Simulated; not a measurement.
# Nb3SiTe6: structure and electronic properties, part 3 of 3

This session takes Nb3SiTe6 and sets out to find the equilibrium cell.

DFT PBEsol, scalar-relativistic, plane waves, PAW. The steps go on from the part before.

**4. Second relaxation**

input.yaml

```yaml
crystal:
  lattice:
    - [6.3219560828, 0.0, 0.0]
    - [0.0, 13.9335977062, 0.0]
    - [0.0, 0.0, 11.4350266849]
  atoms:
    - { symbol: Nb, position: [0.1697368309, 0.25, 0.8347654161] }
    - { symbol: Nb, position: [0.6697368309, 0.25, 0.6652345839] }
    - { symbol: Nb, position: [0.3302631691, 0.75, 0.3347654161] }
    - { symbol: Nb, position: [0.8302631691, 0.75, 0.1652345839] }
    - { symbol: Nb, position: [0.6959181998, 0.25, 0.9654423694] }
    - { symbol: Nb, position: [0.1959181998, 0.25, 0.5345576306] }
    - { symbol: Nb, position: [0.8040818002, 0.75, 0.4654423694] }
    - { symbol: Nb, position: [0.3040818002, 0.75, 0.0345576306] }
    - { symbol: Nb, position: [0.9685727002, 0.25, 0.3116963676] }
    - { symbol: Nb, position: [0.4685727002, 0.25, 0.1883036324] }
    - { symbol: Nb, position: [0.5314272998, 0.75, 0.8116963676] }
    - { symbol: Nb, position: [0.0314272998, 0.75, 0.6883036324] }
    - { symbol: Si, position: [0.0753373027, 0.25, 0.0742941241] }
    - { symbol: Si, position: [0.5753373027, 0.25, 0.4257058759] }
    - { symbol: Si, position: [0.4246626973, 0.75, 0.5742941241] }
    - { symbol: Si, position: [0.9246626973, 0.75, 0.9257058759] }
    - { symbol: Te, position: [0.8506252605, 0.3865711971, 0.8169046032] }
    - { symbol: Te, position: [0.3506252605, 0.1134288029, 0.6830953968] }
    - { symbol: Te, position: [0.6493747395, 0.6134288029, 0.3169046032] }
    - { symbol: Te, position: [0.1493747395, 0.8865711971, 0.1830953968] }
    - { symbol: Te, position: [0.1493747395, 0.6134288029, 0.1830953968] }
    - { symbol: Te, position: [0.6493747395, 0.8865711971, 0.3169046032] }
    - { symbol: Te, position: [0.3506252605, 0.3865711971, 0.6830953968] }
    - { symbol: Te, position: [0.8506252605, 0.1134288029, 0.8169046032] }
    - { symbol: Te, position: [0.7966440239, 0.3832043673, 0.1544596579] }
    - { symbol: Te, position: [0.2966440239, 0.1167956327, 0.3455403421] }
    - { symbol: Te, position: [0.7033559761, 0.6167956327, 0.6544596579] }
    - { symbol: Te, position: [0.2033559761, 0.8832043673, 0.8455403421] }
    - { symbol: Te, position: [0.2033559761, 0.6167956327, 0.8455403421] }
    - { symbol: Te, position: [0.7033559761, 0.8832043673, 0.6544596579] }
    - { symbol: Te, position: [0.2966440239, 0.3832043673, 0.3455403421] }
    - { symbol: Te, position: [0.7966440239, 0.1167956327, 0.1544596579] }
    - { symbol: Te, position: [0.3557588587, 0.3798756708, 0.9976608726] }
    - { symbol: Te, position: [0.8557588587, 0.1201243292, 0.5023391274] }
    - { symbol: Te, position: [0.1442411413, 0.6201243292, 0.4976608726] }
    - { symbol: Te, position: [0.6442411413, 0.8798756708, 0.0023391274] }
    - { symbol: Te, position: [0.6442411413, 0.6201243292, 0.0023391274] }
    - { symbol: Te, position: [0.1442411413, 0.8798756708, 0.4976608726] }
    - { symbol: Te, position: [0.8557588587, 0.3798756708, 0.5023391274] }
    - { symbol: Te, position: [0.3557588587, 0.1201243292, 0.9976608726] }
basis:
  ecutwfc: 420
kpoints:
  mp_grid: { grid: [6, 4, 4] }
hamiltonian:
  xc: pbesol
scf:
  occupations: { method: gaussian, width: 0.1 }
output:
  forces: true
  stress: true
  eigenvalues: true
relax:
  adjacent_minimum: "off"
  f_tol: 0.005
  max_steps: 80
  cell: { stress_tol: 0.05 }
```

Command:

```console
$ dft run input.yaml --threads 8 --pin off --max-ram 22528MiB --backend cpu --events-out ev --progress --plain --runs-dir out
```

The log of the run:

```text
Warning: RAYON_NUM_THREADS=8 ignored (pool sized by the plan → 8); use --threads N
[... 8 set-up lines as earlier in the session ...]
Crystal: 40 atoms, lattice volume = 1007.284 Å³
Basis set: ecut = 420 eV, 19729 PW (Γ), exchange–correlation on 90×192×160 points (8 copies of the dense FFT grid, shifted against one another)
Bands: 334, of which v1, the nominal top of the filled ones, is band 278 counted from 1 (277 counted from 0)
[... 2 set-up lines as earlier in the session ...]
k-points: 36 of 96
[... 13 set-up lines as earlier in the session ...]
SCF iter   1: F=—  HF=-222088.495840 eV  |F-HF|=—  |Δ(HF+E_count)|=         —  Δρ=5.85e-3  dr2=4.36e-1  ethr=1.77e-3  ⟨swp⟩=6.0  Hψ=51502  notcnv=0  defer=85
preconditioner: auto → LDOS  [metal: Δε(μ)=0.004 eV  Ē_g=7.230 eV  σ=0.100 eV  W_gap=0.02  n_scr=274 (ndim 8)  ℏωp=17.4 eV  f_vac=0.024  D(μ)=18.94/eV (n_scr^D=104)  β→1.0]
SCF iter   2: F=—  HF=-222088.508124 eV  |F-HF|=—  |Δ(HF+E_count)|=   1.23e-2  Δρ=2.88e-3  dr2=2.81e-1  ethr=7.85e-5  ⟨swp⟩=3.0  Hψ=28104  notcnv=0  defer=1696
SCF iter   3: F=—  HF=-222088.453644 eV  |F-HF|=—  |Δ(HF+E_count)|=   5.45e-2  Δρ=7.43e-4  dr2=1.29e-2  ethr=5.05e-5  ⟨swp⟩=2.3  Hψ=16507  notcnv=0  defer=1696
SCF iter   4: F=—  HF=-222088.451583 eV  |F-HF|=—  |Δ(HF+E_count)|=   2.06e-3  Δρ=2.22e-4  dr2=6.79e-4  ethr=2.32e-6  ⟨swp⟩=2.0  Hψ=19927  notcnv=0  defer=1696
SCF iter   5: F=—  HF=-222088.451509 eV  |F-HF|=—  |Δ(HF+E_count)|=   7.42e-5  Δρ=6.72e-5  dr2=8.58e-5  ethr=1.22e-7  ⟨swp⟩=2.0  Hψ=19927  notcnv=0  defer=1696
SCF iter   6: F=—  HF=-222088.451648 eV  |F-HF|=—  |Δ(HF+E_count)|=   1.39e-4  Δρ=2.87e-5  dr2=1.53e-5  ethr=1.54e-8  ⟨swp⟩=3.0  Hψ=23028  notcnv=0  defer=282
SCF iter   7: F=—  HF=-222088.451646 eV  |F-HF|=—  |Δ(HF+E_count)|=   1.42e-6  Δρ=9.27e-6  dr2=1.53e-6  ethr=2.75e-9  ⟨swp⟩=2.0  Hψ=13491  notcnv=0  defer=282
SCF iter   8: F=—  HF=-222088.451646 eV  |F-HF|=—  |Δ(HF+E_count)|=   1.24e-7  Δρ=2.89e-6  dr2=1.52e-7  ethr=2.75e-10  ⟨swp⟩=2.0  Hψ=14072  notcnv=0  defer=282
SCF iter   9: F=-222088.451646 eV  HF=-222088.451646 eV  |F-HF|=4.54e-9  |Δ(HF+E_count)|=   9.66e-9  Δρ=1.02e-6  dr2=1.07e-8  ethr=1.80e-11  ⟨swp⟩=10.9  Hψ=53646  notcnv=0
SCF 1 converged in 9 iterations: F = -222088.451646 eV  dr2 = 1.07e-8
relax step   1: F+E_penalty+E_count = -222088.45164616 eV  Δ(F+E_penalty+E_count) = +0.000e0 eV  max|allowed force component| = 2.122e-3 eV/Å  Δτ_max = 0.0000 Å  P = -0.003 GPa  Ω = 1007.284 Å³  (9 SCF iters, dr2 threshold 1.00e-7 eV, accepted)
Initial density: handed on by an earlier stage of this run
Initial wavefunctions: pseudopotential atomic-orbital guess (no wavefunctions were taken with the density)
iter 1 solved again at ethr=1.58e-7 eV; its pass at ethr=3.10e-3 eV (dr2=8.79e-4 eV) is discarded
SCF iter   1: F=—  HF=-222088.451491 eV  |F-HF|=—  |Δ(HF+E_count)|=         —  Δρ=1.13e-6  dr2=1.81e-8  ethr=1.58e-7  ⟨swp⟩=4.2  Hψ=80802  notcnv=0
eigensolver tolerance schedule: the retry pair's looser diagonalisation over-reported the residual by 48600.91 of it (diagonalisation noise at an unbounded share of the residual, at the tolerance the schedule requests for it); recorded, not acted on — ethr = c·dr2/N_el stays at c = 1.0e-1
preconditioner: auto → LDOS  [metal: Δε(μ)=0.003 eV  Ē_g=7.214 eV  σ=0.100 eV  W_gap=0.02  n_scr=274 (ndim 8)  ℏωp=17.4 eV  f_vac=0.020  D(μ)=19.56/eV (n_scr^D=104)  β→1.0]
SCF iter   2: F=—  HF=-222088.451646 eV  |F-HF|=—  |Δ(HF+E_count)|=   1.55e-4  Δρ=1.02e-6  dr2=2.95e-8  ethr=3.25e-12  ⟨swp⟩=4.0  Hψ=35628  notcnv=0
SCF iter   3: F=—  HF=-222088.451646 eV  |F-HF|=—  |Δ(HF+E_count)|=   5.88e-9  Δρ=3.13e-7  dr2=7.16e-10  ethr=3.25e-12  ⟨swp⟩=2.0  Hψ=21627  notcnv=0
SCF iter   4: F=—  HF=-222088.451646 eV  |F-HF|=—  |Δ(HF+E_count)|=  1.46e-10  Δρ=1.28e-7  dr2=4.27e-10  ethr=1.00e-12  ⟨swp⟩=7.0  Hψ=45730  notcnv=0
SCF iter   5: F=-222088.451646 eV  HF=-222088.451646 eV  |F-HF|=1.16e-10  |Δ(HF+E_count)|=  8.73e-11  Δρ=4.95e-8  dr2=4.70e-11  ethr=1.00e-12  ⟨swp⟩=4.0  Hψ=35348  notcnv=0
SCF 2 converged in 5 iterations: F = -222088.451646 eV  dr2 = 4.70e-11
relax step   2: F+E_penalty+E_count = -222088.45164616 eV  Δ(F+E_penalty+E_count) = -5.239e-9 eV  max|allowed force component| = 2.121e-3 eV/Å  Δτ_max = 0.0000 Å  P = -0.003 GPa  Ω = 1007.284 Å³  stress off target by 7.07e-3 GPa  SCF on the basis re-selected at this cell (its energy is not comparable with the rows above)  (5 SCF iters)
basis re-selected at this cell: Δ(F+E_penalty+E_count) = -5.239e-9 eV, ΔP = -0.000 GPa vs the last step (what re-selecting the basis moved, of the pressure what is left beyond the Pulay correction that the steps carried, after the strain that the cell walked since its last selection, with what the two solves' SCF thresholds leave and, on support functions, any second-order correction that the steps lacked; it is no measure of the basis error at this ecutwfc). This SCF's stress stands 7.07e-3 GPa from its target on what of the cell is left free (relax.cell.stress_tol is 5.00e-2 GPa) and its largest allowed force component is 2.12e-3 eV/Å (relax.f_tol is 5.00e-3 eV/Å): within both
SCF converged after 5 iterations
Free energy (F): -222088.451646 eV
Harris-Foulkes:  -222088.451646 eV  (|F-HF|=1.16e-10)
Internal energy: -222088.353828 eV  (E = F + TS)
E sigma→0 (E₀):  -222088.402737 eV
Entropy (-TS):   -0.097818 eV (-2.445 meV/atom)
Fermi energy:    11.426622 eV
--- Per-component energies (eV) ---
  E_band       = -6938.194247
  E_kinetic    = 9264.144676
  E_local      = -42488.702567  (includes V_loc(G=0)·N_el)
  E_nonlocal   = -5821.724154
  E_hartree    = 23910.148750
  E_xc         = -5291.587898
  E_vxc        = -5262.081416  (∫ρ·V_xc dr)
  E_paw        = -148249.103715  (= ΣΔE_a)
  E_vpaw       = -10450.123617  (= ΣTr[D̂ρ^β])
  E_aug_tail   = -0.004411  (compensation charges beyond the density's cutoff)
  E_ewald      = -53422.910823
  E_core_change = 11.386315  (= ΣΔE_core)
  E_smearing   = -0.097818  (= −TS)
  E_closure    = -0.000000  (closes the sum)
  Σ components = -222088.451646   (vs F -222088.451646, Δ=0.00e0)
--- Forces (eV/Å), atoms counted from 1 ---
  atom   1  Nb    -0.00184287     0.00000000     0.00178207
  atom   2  Nb    -0.00184287     0.00000000    -0.00178207
  atom   3  Nb     0.00184287    -0.00000000     0.00178207
  atom   4  Nb     0.00184287    -0.00000000    -0.00178207
  atom   5  Nb     0.00080086    -0.00000000    -0.00044858
  atom   6  Nb     0.00080086     0.00000000     0.00044858
  atom   7  Nb    -0.00080086     0.00000000    -0.00044858
  atom   8  Nb    -0.00080086     0.00000000     0.00044858
  atom   9  Nb     0.00127533     0.00000000     0.00175553
  atom  10  Nb     0.00127533     0.00000000    -0.00175553
  atom  11  Nb    -0.00127533     0.00000000     0.00175553
  atom  12  Nb    -0.00127533    -0.00000000    -0.00175553
  atom  13  Si    -0.00036383     0.00000000    -0.00212068
  atom  14  Si    -0.00036383     0.00000000     0.00212068
  atom  15  Si     0.00036383    -0.00000000    -0.00212068
  atom  16  Si     0.00036383    -0.00000000     0.00212068
  atom  17  Te     0.00085301     0.00073140     0.00077410
  atom  18  Te     0.00085301    -0.00073140    -0.00077410
  atom  19  Te    -0.00085301    -0.00073140     0.00077410
  atom  20  Te    -0.00085301     0.00073140    -0.00077410
  atom  21  Te    -0.00085301    -0.00073140    -0.00077410
  atom  22  Te    -0.00085301     0.00073140     0.00077410
  atom  23  Te     0.00085301     0.00073140    -0.00077410
  atom  24  Te     0.00085301    -0.00073140     0.00077410
  atom  25  Te    -0.00023568     0.00082173    -0.00025266
  atom  26  Te    -0.00023568    -0.00082173     0.00025266
  atom  27  Te     0.00023568    -0.00082173    -0.00025266
  atom  28  Te     0.00023568     0.00082173     0.00025266
  atom  29  Te     0.00023568    -0.00082173     0.00025266
  atom  30  Te     0.00023568     0.00082173    -0.00025266
  atom  31  Te    -0.00023568     0.00082173     0.00025266
  atom  32  Te    -0.00023568    -0.00082173    -0.00025266
  atom  33  Te    -0.00050307     0.00090579     0.00002848
  atom  34  Te    -0.00050307    -0.00090579    -0.00002848
  atom  35  Te     0.00050307    -0.00090579     0.00002848
  atom  36  Te     0.00050307     0.00090579    -0.00002848
  atom  37  Te     0.00050307    -0.00090579    -0.00002848
  atom  38  Te     0.00050307     0.00090579     0.00002848
  atom  39  Te    -0.00050307     0.00090579    -0.00002848
  atom  40  Te    -0.00050307    -0.00090579     0.00002848
  max |Σ_I F_I| component: 6.17e-19 eV/Å
--- Stress (GPa, compression-positive) ---
       -0.000908      -0.000000      -0.000000
       -0.000000      -0.007067       0.000000
       -0.000000       0.000000      -0.001607
  P = ⅓ Tr σ = -0.0032 GPa (-0.032 kbar)
--- Band table (eV; the first three rows and the last of 36) ---
  k-point 0: bands = ["-43.2954", "-43.2954", "-43.2910", "-43.2910", "-43.2758", "-43.2758", "-43.2653", "-43.2653", "-43.1057", "-43.1057", "-43.1055", "-43.1055", "-25.2012", "-25.2010", "-25.1996", "-25.1994", "-25.1990", "-25.1989", "-25.1986", "-25.1984", "-25.1935", "-25.1931", "-25.1924", "-25.1920", "-25.1920", "-25.1920", "-25.1910", "-25.1909", "-25.1908", "-25.1905", "-25.1892", "-25.1892", "-25.1886", "-25.1885", "-25.1884", "-25.1883", "-25.1854", "-25.1854", "-25.1848", "-25.1847", "-25.1845", "-25.1843", "-25.1841", "-25.1840", "-25.1565", "-25.1564", "-25.1561", "-25.1560", "-25.1551", "-25.1548", "-25.1517", "-25.1513", "-25.1511", "-25.1510", "-25.1495", "-25.1494", "-25.1473", "-25.1469", "-25.1454", "-25.1453", "-25.1336", "-25.1332", "-25.1325", "-25.1323", "-25.1305", "-25.1303", "-25.1294", "-25.1293", "-25.1293", "-25.1291", "-25.1288", "-25.1288", "-25.1284", "-25.1283", "-25.1259", "-25.1257", "-25.1243", "-25.1242", "-25.1239", "-25.1238", "-25.1198", "-25.1196", "-25.1195", "-25.1194", "-25.1147", "-25.1146", "-25.1134", "-25.1133", "-25.1113", "-25.1112", "-25.1111", "-25.1110", "-24.8253", "-24.8253", "-24.8218", "-24.8218", "-24.8216", "-24.8216", "-24.8186", "-24.8186", "-24.8142", "-24.8142", "-24.8130", "-24.8130", "-24.8129", "-24.8129", "-24.8120", "-24.8120", "-24.7936", "-24.7936", "-24.7926", "-24.7926", "-24.7915", "-24.7915", "-24.7893", "-24.7893", "-24.7866", "-24.7866", "-24.7860", "-24.7860", "-24.7860", "-24.7860", "-24.7854", "-24.7854", "-24.7737", "-24.7737", "-24.7709", "-24.7709", "-24.7684", "-24.7684", "-24.7647", "-24.7647", "-19.5233", "-19.5233", "-19.4949", "-19.4949", "-19.4939", "-19.4939", "-19.4878", "-19.4878", "-19.4636", "-19.4636", "-19.4545", "-19.4545", "-19.4488", "-19.4488", "-19.4296", "-19.4296", "-19.4179", "-19.4179", "-19.3857", "-19.3857", "-19.3784", "-19.3783", "-19.3751", "-19.3751", "-19.3161", "-19.3161", "-19.3120", "-19.3120", "-19.2402", "-19.2402", "-19.2285", "-19.2285", "-19.0545", "-19.0545", "-19.0503", "-19.0503", "-1.5571", "-1.2942", "-0.9027", "-0.6825", "-0.5044", "-0.3510", "-0.1123", "-0.0608", "-0.0230", "0.2283", "0.2287", "0.3378", "0.4469", "0.5292", "0.5923", "0.5950", "0.8658", "0.9959", "1.0027", "1.0593", "1.0774", "1.0783", "1.1922", "1.2262", "3.5713", "3.5848", "3.8394", "3.9636", "6.2685", "6.3353", "6.3431", "6.4515", "6.4962", "6.5393", "6.5956", "6.6117", "6.6869", "6.7311", "6.8359", "6.8458", "7.1235", "7.2907", "7.3317", "7.3788", "7.3986", "7.4630", "7.4810", "7.5765", "7.5823", "7.6362", "7.6558", "7.6680", "7.7083", "7.7304", "7.9337", "8.1125", "8.1152", "8.1442", "8.2395", "8.2753", "8.3091", "8.4259", "8.5859", "8.6250", "8.7209", "9.0178", "9.0227", "9.0525", "9.1004", "9.1205", "9.2004", "9.2493", "9.3078", "9.4119", "9.4369", "9.5239", "9.6600", "9.6797", "9.7046", "9.7100", "9.7719", "9.7795", "9.8693", "9.8832", "9.9281", "9.9798", "10.1257", "10.1392", "10.1634", "10.1692", "10.1978", "10.2082", "10.3450", "10.3662", "10.4035", "10.4082", "10.4968", "10.5031", "10.6563", "10.7099", "10.8175", "10.8410", "10.9651", "10.9803", "10.9974", "11.0478", "11.0925", "11.1736", "11.1981", "11.3014", "11.5063", "11.9045", "12.1676", "12.6129", "12.6544", "12.6785", "12.8053", "12.8476", "12.8903", "12.9055", "12.9554", "12.9608", "13.0948", "13.1214", "13.1508", "13.2348", "13.5177", "13.6126", "13.7817", "13.8044", "13.8138", "13.8263", "13.9502", "14.0013", "14.0290", "14.0678", "14.1118", "14.1216", "14.2010", "14.2231", "14.2535", "14.2569", "14.2807", "14.3299", "14.3376", "14.3381", "14.4669", "14.4696", "14.5123", "14.5278", "14.6262", "14.6859", "14.6987", "14.8953", "14.9351", "14.9852", "15.1247", "15.1780", "15.1785", "15.4157", "15.6136", "15.6902", "15.7013", "15.7132", "15.7946", "15.8670"]
[... 3 lines left out ...]
--- Relaxed structure (1 steps of the walk, 1 accepted, 1 SCFs on fresh bases) ---
  F+E_penalty+E_count = -222088.45164616 eV   max|allowed force component| = 2.121e-3 eV/Å   (the final SCF, on the basis selected at the relaxed cell)
  cell:  # Å, volume = 1007.2840 Å³
    - [6.3219560828, 0.0, 0.0]
    - [0.0, 13.9335977062, 0.0]
    - [0.0, 0.0, 11.4350266849]
  atoms:
    - { symbol: Nb, position: [0.1697368309, 0.25000000000000006, 0.8347654161] }
    - { symbol: Nb, position: [0.6697368309, 0.25000000000000006, 0.6652345839] }
    - { symbol: Nb, position: [0.3302631691, 0.75, 0.3347654161] }
    - { symbol: Nb, position: [0.8302631690999999, 0.75, 0.1652345839] }
    - { symbol: Nb, position: [0.6959181998, 0.25000000000000006, 0.9654423694000001] }
    - { symbol: Nb, position: [0.19591819979999997, 0.25000000000000006, 0.5345576306000002] }
    - { symbol: Nb, position: [0.8040818002, 0.75, 0.4654423694] }
    - { symbol: Nb, position: [0.3040818002, 0.75, 0.0345576306] }
    - { symbol: Nb, position: [0.9685727002, 0.25000000000000006, 0.3116963676000001] }
    - { symbol: Nb, position: [0.4685727002, 0.25000000000000006, 0.1883036324] }
    - { symbol: Nb, position: [0.5314272998, 0.75, 0.8116963676000001] }
    - { symbol: Nb, position: [0.0314272998, 0.75, 0.6883036324] }
    - { symbol: Si, position: [0.0753373027, 0.25000000000000006, 0.0742941241] }
    - { symbol: Si, position: [0.5753373027, 0.25000000000000006, 0.4257058759] }
    - { symbol: Si, position: [0.4246626973, 0.75, 0.5742941241000001] }
    - { symbol: Si, position: [0.9246626972999998, 0.75, 0.9257058759000001] }
    - { symbol: Te, position: [0.8506252604999999, 0.38657119710000004, 0.8169046032] }
    - { symbol: Te, position: [0.3506252605, 0.11342880290000001, 0.6830953968000001] }
    - { symbol: Te, position: [0.6493747395, 0.6134288029, 0.3169046032] }
    - { symbol: Te, position: [0.1493747395, 0.8865711971000002, 0.18309539680000003] }
    - { symbol: Te, position: [0.1493747395, 0.6134288029, 0.18309539680000003] }
    - { symbol: Te, position: [0.6493747395, 0.8865711971000002, 0.3169046032] }
    - { symbol: Te, position: [0.3506252605, 0.38657119710000004, 0.6830953968000001] }
    - { symbol: Te, position: [0.8506252604999999, 0.11342880290000001, 0.8169046032] }
    - { symbol: Te, position: [0.7966440239, 0.38320436730000007, 0.1544596579] }
    - { symbol: Te, position: [0.2966440239, 0.11679563270000001, 0.3455403421] }
    - { symbol: Te, position: [0.7033559760999999, 0.6167956327000002, 0.6544596579] }
    - { symbol: Te, position: [0.2033559761, 0.8832043673000001, 0.8455403421] }
    - { symbol: Te, position: [0.2033559761, 0.6167956327000002, 0.8455403421] }
    - { symbol: Te, position: [0.7033559760999999, 0.8832043673000001, 0.6544596579] }
    - { symbol: Te, position: [0.2966440239, 0.38320436730000007, 0.3455403421] }
    - { symbol: Te, position: [0.7966440239, 0.11679563270000001, 0.1544596579] }
    - { symbol: Te, position: [0.35575885869999996, 0.37987567080000006, 0.9976608726000001] }
    - { symbol: Te, position: [0.8557588587, 0.12012432920000002, 0.5023391274000001] }
    - { symbol: Te, position: [0.14424114129999996, 0.6201243292, 0.4976608726] }
    - { symbol: Te, position: [0.6442411412999999, 0.8798756708000001, 0.0023391274000000004] }
    - { symbol: Te, position: [0.6442411412999999, 0.6201243292, 0.0023391274000000004] }
    - { symbol: Te, position: [0.14424114129999996, 0.8798756708000001, 0.4976608726] }
    - { symbol: Te, position: [0.8557588587, 0.37987567080000006, 0.5023391274000001] }
    - { symbol: Te, position: [0.35575885869999996, 0.12012432920000002, 0.9976608726000001] }
```

Wall time 4.3 min (8 threads of Intel Xeon Platinum 8375C at 2.90GHz (Ice Lake), shared host); peak memory 16 GiB.

Step by step:

| step | E - E(step 1) (eV/cell) | largest force component (eV/Å) | pressure (GPa) | volume (Å³) |
| --- | --- | --- | --- | --- |
| 1 | 0.0000 | 0.0021 | 0.00 | 1007.28 |
| 2 | 0.0000 | 0.0021 | 0.00 | 1007.28 |

Step 1 is the start. Step 2 repeats the geometry before it on a plane-wave basis chosen anew for that cell, so its energy need not be comparable with the rows above.

|  | before | after | change |
| --- | --- | --- | --- |
| a (Å) | 6.322 | 6.322 | 0.0 % |
| b (Å) | 13.934 | 13.934 | 0.0 % |
| c (Å) | 11.435 | 11.435 | 0.0 % |
| volume (Å³/atom) | 25.18 | 25.18 | 0.0 % |
| shortest distance (Å) | 2.681 | 2.681 | 0.0 % |
| space group (0.01 Å) | Pnma | Pnma | same |

The run keeps the 8 symmetry operations of the start, so it could not have lowered the symmetry.

**5. What came out**

This closing draws on all 3 parts. Changes of volume or cell count from the first structure of part 1.

```
                                                               quantity                                                                        value
                                                           relaxed cell  a = 6.322 Å, b = 13.934 Å, c = 11.435 Å, α = 90.00°, β = 90.00°, γ = 90.00°
                                                   space group (0.01 Å)                                                                Pnma (No. 62)
                                                                 volume                                                                25.18 Å³/atom
formation energy (elements from runs with the same settings, not shown)                                                                -0.52 eV/atom
```

In words: The cell shrank by 9.7 % in volume on relaxing. The shape changed too: the edges of the input's cell moved by -1.5, -6.7, -1.7 %. Spin-orbit coupling is left out for Te. Layers here are held mostly by dispersion, which this level lacks, so their spacing and the stiffness across them are unreliable there.
